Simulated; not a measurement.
# RuCO (singlet): PBE, r2SCAN, PBE0, B3LYP, r2SCANh, wB97M-V, B2PLYP, RKS PBE0, RPA-PBE over displaced geometries, def2-SVP

Aim: run RuCO (singlet) with these functionals over displaced geometries, and hold them against the top wave-function level at the same points.

Computed with an electronic-structure code, Gaussian basis. Level: def2-SVP, all electrons in the functionals, frozen cores in the correlation of double hybrids and RPA.

The runs, in order: PBE, r2SCAN, PBE0, B3LYP, r2SCANh, wB97M-V, B2PLYP, RKS PBE0, RPA-PBE, at charge 0, singlet; displaced geometry v1; displaced geometry v2 (not every functional at every point).

7 further runs of the same task are left out: 3 that didn't finish, 4 set aside as unsound or not needed. Runs told in other sessions of the task aren't counted.

**1. The system**

The geometry is a PBE0/def2-TZVP stationary point (not a proven minimum). No spin-orbit coupling is included. Elements past krypton take def2 core potentials.

3 atoms, charge 0, spin multiplicity 1.

Atoms are counted from 1 here; the program's logs count them from 0.

Bond lengths: Ru1–C2 1.760 Å, C2–O3 1.164 Å. Angles: Ru1–C2–O3 180.0°.

No dispersion term is added; wB97M-V holds VV10 nonlocal correlation. B3LYP takes the VWN-RPA correlation.

The geometry shown and the zero of energy belong to the point charge 0, singlet. The yardstick, UCCSD(T), and other wave-function levels (R restricted, U unrestricted, valence and pair active spaces) come from earlier runs.

**2. PBE, charge 0, singlet**

in.yaml

```yaml
crystal:
  periodic: [false, false, false]
  atoms:
    - {symbol: Ru, position_ang: [0.000000, 0.000000, 1.561133]}
    - {symbol: C, position_ang: [0.000000, 0.000000, -0.198467]}
    - {symbol: O, position_ang: [0.000000, 0.000000, -1.362667]}
basis:
  gaussian: {orbitals: def2-SVP}
magnetization: {spin_polarized: true, initial_magnetization: 0}
hamiltonian: {xc: {name: PBE}}
output: {orbitals: {seedname: orbitals}}
```

Launch:

```
$ dft run in.yaml --threads 1 --pin off --events-out ev --progress --plain --max-ram 2393MiB
```

The log of the run, shortened:

```text
Functional definition: PBE
  name "PBE"
  cite "Perdew, Burke & Ernzerhof, Phys. Rev. Lett. 77, 3865 (1996) doi:10.1103/PhysRevLett.77.3865"
  parent pbe
[...]
600 factors; their error is unknown
[...]
mean field -5659.62001742 eV, -207.9871994119 hartree, gradient 7.1e-6 eV, S^2 1.000365; 13 other end points of the search recorded, 0 dependent functions left out
reference -5659.62005531 eV, -207.9872008046 hartree; 15, 15 occupied and 44, 44 virtual orbitals, 600 factors
Total energy: -5659.62005531 eV, -207.9872008046 hartree
```

Run time: 16 s. Hardware: 1 thread of Intel Xeon 6975P-C, shared host.

From the report: ⟨S²⟩ of the determinant 1.000 (pure singlet: 0.00). The determinant of PBE (⟨S²⟩ 1.00) is far from a pure spin state, so its energy mixes those of several spin states; that is harmless only where they are near-degenerate.

**3. PBE, displaced geometry v1**

in.yaml

```yaml
crystal:
  periodic: [false, false, false]
  atoms:
    - {symbol: Ru, position_ang: [-0.015433, -0.009008, 1.582773]}
    - {symbol: C, position_ang: [-0.016266, -0.025151, -0.187980]}
    - {symbol: O, position_ang: [0.031698, 0.034159, -1.394793]}
basis:
  gaussian: {orbitals: def2-SVP}
magnetization: {spin_polarized: true, initial_magnetization: 0}
hamiltonian: {xc: {name: PBE}}
output: {orbitals: {seedname: orbitals}}
```

The command is unchanged.

The log of the run, shortened:

```text
Functional definition: PBE
  name "PBE"
  cite "Perdew, Burke & Ernzerhof, Phys. Rev. Lett. 77, 3865 (1996) doi:10.1103/PhysRevLett.77.3865"
  parent pbe
[...]
600 factors; their error is unknown
[...]
mean field -5659.59254355 eV, -207.9861897659 hartree, gradient 9.4e-6 eV, S^2 0.999778; 17 other end points of the search recorded, 0 dependent functions left out
reference -5659.59258166 eV, -207.9861911664 hartree; 15, 15 occupied and 44, 44 virtual orbitals, 600 factors
Total energy: -5659.59258166 eV, -207.9861911664 hartree
```

Run time: 33 s. Hardware: 1 thread of Intel Xeon 6975P-C, shared host.

From the report: ⟨S²⟩ of the determinant 1.000 (pure singlet: 0.00). The determinant of PBE (⟨S²⟩ 1.00) is far from a pure spin state, so its energy mixes those of several spin states; that is harmless only where they are near-degenerate.

From charge 0, singlet: +27.5 meV.

**4. PBE, displaced geometry v2**

in.yaml

```yaml
crystal:
  periodic: [false, false, false]
  atoms:
    - {symbol: Ru, position_ang: [0.084376, 0.005225, 1.556131]}
    - {symbol: C, position_ang: [-0.080498, 0.013599, -0.191875]}
    - {symbol: O, position_ang: [-0.003878, -0.018825, -1.364256]}
basis:
  gaussian: {orbitals: def2-SVP}
magnetization: {spin_polarized: true, initial_magnetization: 0}
hamiltonian: {xc: {name: PBE}}
output: {orbitals: {seedname: orbitals}}
```

Launched as before.

The log of the run, shortened:

```text
Functional definition: PBE
  name "PBE"
  cite "Perdew, Burke & Ernzerhof, Phys. Rev. Lett. 77, 3865 (1996) doi:10.1103/PhysRevLett.77.3865"
  parent pbe
[...]
600 factors; their error is unknown
[...]
mean field -5659.59346560 eV, -207.9862236506 hartree, gradient 1.9e-6 eV, S^2 1.000209; 22 other end points of the search recorded, 0 dependent functions left out
reference -5659.59350362 eV, -207.9862250477 hartree; 15, 15 occupied and 44, 44 virtual orbitals, 600 factors
Total energy: -5659.59350362 eV, -207.9862250477 hartree
```

Run time: 53 s. Hardware: 1 thread of Intel Xeon 6975P-C, shared host.

From the report: ⟨S²⟩ of the determinant 1.000 (pure singlet: 0.00). The determinant of PBE (⟨S²⟩ 1.00) is far from a pure spin state, so its energy mixes those of several spin states; that is harmless only where they are near-degenerate.

From charge 0, singlet: +26.6 meV.

**5. r2SCAN, charge 0, singlet**

in.yaml

```yaml
crystal:
  periodic: [false, false, false]
  atoms:
    - {symbol: Ru, position_ang: [0.000000, 0.000000, 1.561133]}
    - {symbol: C, position_ang: [0.000000, 0.000000, -0.198467]}
    - {symbol: O, position_ang: [0.000000, 0.000000, -1.362667]}
basis:
  gaussian: {orbitals: def2-SVP}
magnetization: {spin_polarized: true, initial_magnetization: 0}
hamiltonian: {xc: {name: r2SCAN}}
output: {forces: true}
```

Launched as before.

The log of the run:

```text
Functional definition: r2SCAN
  name "r2SCAN"
  cite "Furness, Kaplan, Ning, Perdew & Sun, J. Phys. Chem. Lett. 11, 8208 (2020) doi:10.1021/acs.jpclett.0c02405"
  cite "Furness, Kaplan, Ning, Perdew & Sun, J. Phys. Chem. Lett. 11, 9248 (2020) doi:10.1021/acs.jpclett.0c03077"
  parent r2scan
  parameter k0 = 0.174
  parameter k1 = 0.065
  parameter a1 = 4.9479
  exchange = r2scan_x(k0 = k0, k1 = k1, a1 = a1)
  correlation = r2scan_c
600 factors; their error is unknown
mean field evaluation 1: about -5655.0109 eV, gradient 3.3e1 eV
mean field evaluation 2: about -5598.1633 eV, gradient 1.0e2 eV
mean field evaluation 4: about -5658.0112 eV, gradient 2.2e1 eV
mean field evaluation 8: about -5659.8580 eV, gradient 8.4e0 eV
mean field evaluation 16: about -5660.6895 eV, gradient 2.6e0 eV
mean field evaluation 32: about -5660.1232 eV, gradient 4.4e-2 eV
mean field evaluation 64: about -5661.1239 eV, gradient 2.4e0 eV
mean field evaluation 96: about -5661.4585 eV, gradient 5.6e-6 eV
mean field evaluation 128: about -5661.1954 eV, gradient 8.8e-3 eV
mean field evaluation 160: about -5661.1795 eV, gradient 8.1e-1 eV
mean field evaluation 192: about -5660.6888 eV, gradient 2.6e0 eV
mean field -5661.45850858 eV, -208.0547627159 hartree, gradient 5.7e-6 eV, S^2 1.001530; 16 other end points of the search recorded, 0 dependent functions left out
the calculation of the forces begins
reference -5661.45852868 eV, -208.0547634546 hartree; 15, 15 occupied and 44, 44 virtual orbitals, 600 factors
Total energy: -5661.45852868 eV, -208.0547634546 hartree
Atom 0 at     0.000000     0.000000     1.561133 Å, force     0.000000     0.000000     0.517837 eV/Å
Atom 1 at     0.000000     0.000000    -0.198467 Å, force    -0.000000    -0.000000     0.154050 eV/Å
Atom 2 at     0.000000     0.000000    -1.362667 Å, force     0.000000     0.000000    -0.671887 eV/Å
Dipole moment:     0.000000     0.000000     0.807744 e Å
```

Wall time 27 s (1 thread of Intel Xeon 6975P-C, shared host).

From the report: ⟨S²⟩ of the determinant 1.002 (pure singlet: 0.00). The determinant of r2SCAN (⟨S²⟩ 1.00) is far from a pure spin state, so its energy mixes those of several spin states; that is harmless only where they are near-degenerate.

**6. r2SCAN, displaced geometry v1**

in.yaml

```yaml
crystal:
  periodic: [false, false, false]
  atoms:
    - {symbol: Ru, position_ang: [-0.015433, -0.009008, 1.582773]}
    - {symbol: C, position_ang: [-0.016266, -0.025151, -0.187980]}
    - {symbol: O, position_ang: [0.031698, 0.034159, -1.394793]}
basis:
  gaussian: {orbitals: def2-SVP}
magnetization: {spin_polarized: true, initial_magnetization: 0}
hamiltonian: {xc: {name: r2SCAN}}
```

Same command.

The log of the run, shortened:

```text
Functional definition: r2SCAN
  name "r2SCAN"
  cite "Furness, Kaplan, Ning, Perdew & Sun, J. Phys. Chem. Lett. 11, 8208 (2020) doi:10.1021/acs.jpclett.0c02405"
  cite "Furness, Kaplan, Ning, Perdew & Sun, J. Phys. Chem. Lett. 11, 9248 (2020) doi:10.1021/acs.jpclett.0c03077"
  parent r2scan
[...]
600 factors; their error is unknown
[...]
mean field -5661.38789160 eV, -208.0521675897 hartree, gradient 1.4e-6 eV, S^2 1.001866; 10 other end points of the search recorded, 0 dependent functions left out
reference -5661.38791161 eV, -208.0521683252 hartree; 15, 15 occupied and 44, 44 virtual orbitals, 600 factors
Total energy: -5661.38791161 eV, -208.0521683252 hartree
```

Run time: 53 s. Hardware: 1 thread of Intel Xeon 6975P-C, shared host.

From the report: ⟨S²⟩ of the determinant 1.002 (pure singlet: 0.00). The determinant of r2SCAN (⟨S²⟩ 1.00) is far from a pure spin state, so its energy mixes those of several spin states; that is harmless only where they are near-degenerate.

From charge 0, singlet: +70.6 meV.

**7. r2SCAN, displaced geometry v2**

in.yaml

```yaml
crystal:
  periodic: [false, false, false]
  atoms:
    - {symbol: Ru, position_ang: [0.084376, 0.005225, 1.556131]}
    - {symbol: C, position_ang: [-0.080498, 0.013599, -0.191875]}
    - {symbol: O, position_ang: [-0.003878, -0.018825, -1.364256]}
basis:
  gaussian: {orbitals: def2-SVP}
magnetization: {spin_polarized: true, initial_magnetization: 0}
hamiltonian: {xc: {name: r2SCAN}}
output: {forces: true}
```

The command is unchanged.

The log of the run:

```text
Functional definition: r2SCAN
  name "r2SCAN"
  cite "Furness, Kaplan, Ning, Perdew & Sun, J. Phys. Chem. Lett. 11, 8208 (2020) doi:10.1021/acs.jpclett.0c02405"
  cite "Furness, Kaplan, Ning, Perdew & Sun, J. Phys. Chem. Lett. 11, 9248 (2020) doi:10.1021/acs.jpclett.0c03077"
  parent r2scan
  parameter k0 = 0.174
  parameter k1 = 0.065
  parameter a1 = 4.9479
  exchange = r2scan_x(k0 = k0, k1 = k1, a1 = a1)
  correlation = r2scan_c
600 factors; their error is unknown
mean field evaluation 1: about -5655.0341 eV, gradient 3.3e1 eV
mean field evaluation 2: about -5599.7176 eV, gradient 1.0e2 eV
mean field evaluation 4: about -5658.0621 eV, gradient 2.2e1 eV
mean field evaluation 8: about -5659.8361 eV, gradient 8.1e0 eV
mean field evaluation 16: about -5661.4374 eV, gradient 9.5e-1 eV
mean field evaluation 32: about -5661.4217 eV, gradient 6.0e-6 eV
mean field evaluation 64: about -5660.0840 eV, gradient 5.2e-2 eV
mean field evaluation 96: about -5660.1222 eV, gradient 6.8e-1 eV
mean field evaluation 128: about -5661.4217 eV, gradient 2.8e-6 eV
mean field evaluation 160: about -5661.3085 eV, gradient 1.5e0 eV
mean field evaluation 192: about -5660.3126 eV, gradient 1.5e0 eV
mean field evaluation 224: about -5661.4265 eV, gradient 1.0e0 eV
mean field evaluation 256: about -5660.6534 eV, gradient 2.2e0 eV
mean field -5661.42173530 eV, -208.0534113227 hartree, gradient 1.6e-6 eV, S^2 1.001665; 20 other end points of the search recorded, 0 dependent functions left out
the calculation of the forces begins
reference -5661.42175547 eV, -208.0534120639 hartree; 15, 15 occupied and 44, 44 virtual orbitals, 600 factors
Total energy: -5661.42175547 eV, -208.0534120639 hartree
Atom 0 at     0.084376     0.005225     1.556131 Å, force    -0.188905     0.047415     0.628026 eV/Å
Atom 1 at    -0.080498     0.013599    -0.191875 Å, force     0.581526    -0.132180    -0.974529 eV/Å
Atom 2 at    -0.003878    -0.018825    -1.364256 Å, force    -0.392621     0.084765     0.346503 eV/Å
Dipole moment:     0.067013    -0.001790     0.822754 e Å
```

It took 78 s on 1 thread of Intel Xeon 6975P-C, shared host.

From the report: ⟨S²⟩ of the determinant 1.002 (pure singlet: 0.00). The determinant of r2SCAN (⟨S²⟩ 1.00) is far from a pure spin state, so its energy mixes those of several spin states; that is harmless only where they are near-degenerate.

From charge 0, singlet: +36.8 meV.

**8. PBE0, charge 0, singlet**

in.yaml

```yaml
crystal:
  periodic: [false, false, false]
  atoms:
    - {symbol: Ru, position_ang: [0.000000, 0.000000, 1.561133]}
    - {symbol: C, position_ang: [0.000000, 0.000000, -0.198467]}
    - {symbol: O, position_ang: [0.000000, 0.000000, -1.362667]}
basis:
  gaussian: {orbitals: def2-SVP}
magnetization: {spin_polarized: true, initial_magnetization: 0}
hamiltonian: {xc: {name: PBE0}}
output: {forces: true, orbitals: {seedname: orbitals}}
```

Same command.

The log of the run:

```text
Functional definition: PBE0
  name "PBE0"
  cite "Adamo & Barone, J. Chem. Phys. 110, 6158 (1999) doi:10.1063/1.478522"
  cite "Perdew, Burke & Ernzerhof, Phys. Rev. Lett. 77, 3865 (1996) doi:10.1103/PhysRevLett.77.3865"
  parent pbe
  parameter a = 0.25
  parameter kappa = 0.804
  parameter beta = 0.06672455060314922
  exchange = (1 - a)*pbe_x(kappa = kappa, mu = beta*pi^2/3) + a*exact_x
  correlation = pbe_c(beta = beta)
604 factors; integrals over basis functions are off by at most 1.3e-3 eV
mean field evaluation 1: about -5652.4113 eV, gradient 3.2e1 eV
mean field evaluation 2: about -5621.3654 eV, gradient 8.5e1 eV
mean field evaluation 4: about -5656.8471 eV, gradient 5.7e0 eV
mean field evaluation 8: about -5657.0930 eV, gradient 7.7e-1 eV
mean field evaluation 16: about -5657.0952 eV, gradient 2.3e-4 eV
mean field evaluation 32: about -5658.1470 eV, gradient 4.1e-5 eV
mean field -5658.14704999 eV, -207.9330688573 hartree, gradient 9.5e-6 eV, S^2 1.001385; 7 other end points of the search recorded, 0 dependent functions left out
the calculation of the forces begins
reference -5658.14707941 eV, -207.9330699386 hartree; 15, 15 occupied and 44, 44 virtual orbitals, 604 factors
Total energy: -5658.14707941 eV, -207.9330699386 hartree
Atom 0 at     0.000000     0.000000     1.561133 Å, force    -0.000000    -0.000000     0.833818 eV/Å
Atom 1 at     0.000000     0.000000    -0.198467 Å, force    -0.000000     0.000000    -1.093288 eV/Å
Atom 2 at     0.000000     0.000000    -1.362667 Å, force     0.000000    -0.000000     0.259470 eV/Å
Dipole moment:    -0.000000     0.000000     0.808654 e Å
```

Wall time 4.3 s (1 thread of Intel Xeon 6975P-C, shared host).

From the report: ⟨S²⟩ of the determinant 1.001 (pure singlet: 0.00). The determinant of PBE0 (⟨S²⟩ 1.00) is far from a pure spin state, so its energy mixes those of several spin states; that is harmless only where they are near-degenerate.

Orbitals, density, ELF and potential are computed afterwards from the orbital file.

Frontier orbitals at PBE0/def2-SVP (alpha spin), with the share of their density that lies nearest to each atom:

```
orbital  energy (eV)   lies on
   HOMO        -5.93  Ru1 98 %
   LUMO        -2.37  Ru1 95 %
```

ELF in a plane through or near 3 of the atoms.

Values, 10 rows by 14 columns:
```
0.00 0.00 0.00 0.00 0.00 0.00 0.00 0.01 0.02 0.03 0.02 0.01 0.00 0.00
0.00 0.00 0.00 0.00 0.01 0.01 0.02 0.11 0.17 0.16 0.15 0.10 0.01 0.00
0.00 0.00 0.00 0.08 0.22 0.12 0.08 0.24 0.30 0.27 0.25 0.18 0.03 0.00
0.00 0.00 0.02 0.45 0.71 0.51 0.45 0.65 0.34 0.46 0.46 0.22 0.02 0.00
0.00 0.00 0.09 0.74 0.86 0.74 0.46 0.74 0.37 0.75 0.79 0.16 0.00 0.00
0.00 0.00 0.11 0.79 0.71 0.41 0.25 0.58 0.34 0.25 0.62 0.13 0.00 0.00
0.00 0.00 0.05 0.62 0.85 0.73 0.57 0.80 0.36 0.72 0.68 0.20 0.01 0.00
0.00 0.00 0.00 0.26 0.48 0.29 0.23 0.41 0.34 0.33 0.32 0.22 0.03 0.00
0.00 0.00 0.00 0.03 0.11 0.06 0.04 0.19 0.26 0.24 0.22 0.16 0.03 0.00
0.00 0.00 0.00 0.00 0.00 0.00 0.00 0.03 0.07 0.09 0.08 0.04 0.00 0.00
```
The map spans 8.3 Å across and 5.2 Å up, centred on the molecule. Atoms in the plane (x, y in Å): Ru1 (1.6, 0.0), C2 (-0.2, 0.0), O3 (-1.4, 0.0).

log10 of the density (e/Å³) in the same plane.

Ten even steps from '0' (-4.0) to '9' (1.5):
```
0000000000001122222222210000
0000000001112223333333221000
0000001122223333444443322100
0000012333333444444444432210
0000023344444444555554432210
0000134455555555556655543210
0001244566666666667766543211
0001345677776666778877643210
0002356788877877788887643210
0002356789888977788888643210
0002356789888977788888643210
0002356788877777788887643210
0001345677776766778877643210
0001244566666666667766543211
0000134455555555556655543210
0000023344444444555554432210
0000012333333444444444432210
0000001122223333444443322100
0000000001112223333333221000
0000000000001112222222110000
```
The map spans 8.3 Å across and 5.2 Å up, centred on the molecule. Atoms in the plane (x, y in Å): Ru1 (1.6, 0.0), C2 (-0.2, 0.0), O3 (-1.4, 0.0).

On the surface of density 0.002 e/bohr³ the electrostatic potential runs from -1.27 V near O3 to 3.77 V near Ru1.

The spin density lies nearest to Ru1 95 % (both signs).

**9. PBE0, displaced geometry v1**

in.yaml

```yaml
crystal:
  periodic: [false, false, false]
  atoms:
    - {symbol: Ru, position_ang: [-0.015433, -0.009008, 1.582773]}
    - {symbol: C, position_ang: [-0.016266, -0.025151, -0.187980]}
    - {symbol: O, position_ang: [0.031698, 0.034159, -1.394793]}
basis:
  gaussian: {orbitals: def2-SVP}
magnetization: {spin_polarized: true, initial_magnetization: 0}
hamiltonian: {xc: {name: PBE0}}
output: {orbitals: {seedname: orbitals}}
```

Launched as before.

The log of the run, shortened:

```text
Functional definition: PBE0
  name "PBE0"
  cite "Adamo & Barone, J. Chem. Phys. 110, 6158 (1999) doi:10.1063/1.478522"
  cite "Perdew, Burke & Ernzerhof, Phys. Rev. Lett. 77, 3865 (1996) doi:10.1103/PhysRevLett.77.3865"
  parent pbe
[...]
604 factors; integrals over basis functions are off by at most 1.3e-3 eV
[...]
mean field -5658.03795835 eV, -207.9290598137 hartree, gradient 5.2e-6 eV, S^2 1.001054; 17 other end points of the search recorded, 0 dependent functions left out
reference -5658.03798784 eV, -207.9290608972 hartree; 15, 15 occupied and 44, 44 virtual orbitals, 604 factors
Total energy: -5658.03798784 eV, -207.9290608972 hartree
```

It took 16 s on 1 thread of Intel Xeon 6975P-C, shared host.

From the report: ⟨S²⟩ of the determinant 1.001 (pure singlet: 0.00). The determinant of PBE0 (⟨S²⟩ 1.00) is far from a pure spin state, so its energy mixes those of several spin states; that is harmless only where they are near-degenerate.

From charge 0, singlet: +109.1 meV.

**10. PBE0, displaced geometry v2**

in.yaml

```yaml
crystal:
  periodic: [false, false, false]
  atoms:
    - {symbol: Ru, position_ang: [0.084376, 0.005225, 1.556131]}
    - {symbol: C, position_ang: [-0.080498, 0.013599, -0.191875]}
    - {symbol: O, position_ang: [-0.003878, -0.018825, -1.364256]}
basis:
  gaussian: {orbitals: def2-SVP}
magnetization: {spin_polarized: true, initial_magnetization: 0}
hamiltonian: {xc: {name: PBE0}}
output: {forces: true, orbitals: {seedname: orbitals}}
```

Launched as before.

The log of the run:

```text
Functional definition: PBE0
  name "PBE0"
  cite "Adamo & Barone, J. Chem. Phys. 110, 6158 (1999) doi:10.1063/1.478522"
  cite "Perdew, Burke & Ernzerhof, Phys. Rev. Lett. 77, 3865 (1996) doi:10.1103/PhysRevLett.77.3865"
  parent pbe
  parameter a = 0.25
  parameter kappa = 0.804
  parameter beta = 0.06672455060314922
  exchange = (1 - a)*pbe_x(kappa = kappa, mu = beta*pi^2/3) + a*exact_x
  correlation = pbe_c(beta = beta)
604 factors; integrals over basis functions are off by at most 1.2e-3 eV
mean field evaluation 1: about -5652.4092 eV, gradient 3.2e1 eV
mean field evaluation 2: about -5621.7470 eV, gradient 8.5e1 eV
mean field evaluation 4: about -5656.8066 eV, gradient 5.8e0 eV
mean field evaluation 8: about -5657.0543 eV, gradient 7.6e-1 eV
mean field evaluation 16: about -5657.0566 eV, gradient 5.5e-4 eV
mean field evaluation 32: about -5658.1004 eV, gradient 6.9e-3 eV
mean field evaluation 64: about -5658.1004 eV, gradient 3.4e-6 eV
mean field evaluation 96: about -5658.1004 eV, gradient 1.9e-4 eV
mean field -5658.10035915 eV, -207.9313530007 hartree, gradient 2.8e-10 eV, S^2 1.001319; 8 other end points of the search recorded, 0 dependent functions left out
the calculation of the forces begins
reference -5658.10038864 eV, -207.9313540845 hartree; 15, 15 occupied and 44, 44 virtual orbitals, 604 factors
Total energy: -5658.10038864 eV, -207.9313540845 hartree
Atom 0 at     0.084376     0.005225     1.556131 Å, force    -0.148808     0.043645     0.932554 eV/Å
Atom 1 at    -0.080498     0.013599    -0.191875 Å, force     0.585360    -0.150731    -2.210750 eV/Å
Atom 2 at    -0.003878    -0.018825    -1.364256 Å, force    -0.436553     0.107086     1.278195 eV/Å
Dipole moment:     0.068569    -0.002062     0.825739 e Å
```

Wall time 40 s (1 thread of Intel Xeon 6975P-C, shared host).

From the report: ⟨S²⟩ of the determinant 1.001 (pure singlet: 0.00). The determinant of PBE0 (⟨S²⟩ 1.00) is far from a pure spin state, so its energy mixes those of several spin states; that is harmless only where they are near-degenerate.

From charge 0, singlet: +46.7 meV.

Orbitals, density, ELF and potential are computed afterwards from the orbital file.

Frontier orbitals at PBE0/def2-SVP (alpha spin), with the share of their density that lies nearest to each atom:

```
orbital  energy (eV)           lies on
 HOMO-1        -6.35  Ru1 92 %; C2 7 %
   HOMO        -5.97          Ru1 98 %
   LUMO        -2.40          Ru1 95 %
```

ELF in a plane through or near 3 of the atoms.

Ten even steps from '0' (0.00) to '9' (0.91):
```
0000000000000000000000000000
0000000000000000000000000000
0000000000000000000000000000
0000000000011100001100000000
0000001100112110123321000000
0000011110112211134542000000
0000012221123443357764200000
0000013555435765678986300000
0000015867745836887998400000
0000016723745653843798510000
0000026734736692852898510000
0000025777736814888997400000
0000023444437966678886300000
0000011111235765445664200000
0000011001124542223432000000
0000000001123431112221000000
0000000000122210000000000000
0000000000011100000000000000
0000000000000000000000000000
0000000000000000000000000000
```
The map spans 8.3 Å across and 5.4 Å up, centred on the molecule. Atoms in the plane (x, y in Å): Ru1 (-1.6, 0.0), C2 (0.2, -0.1), O3 (1.4, 0.0).

On the surface of density 0.002 e/bohr³ the electrostatic potential runs from -1.32 V near O3 to 3.82 V near Ru1.

The spin density lies nearest to Ru1 94 % (both signs).

[end of part 1 of 3]
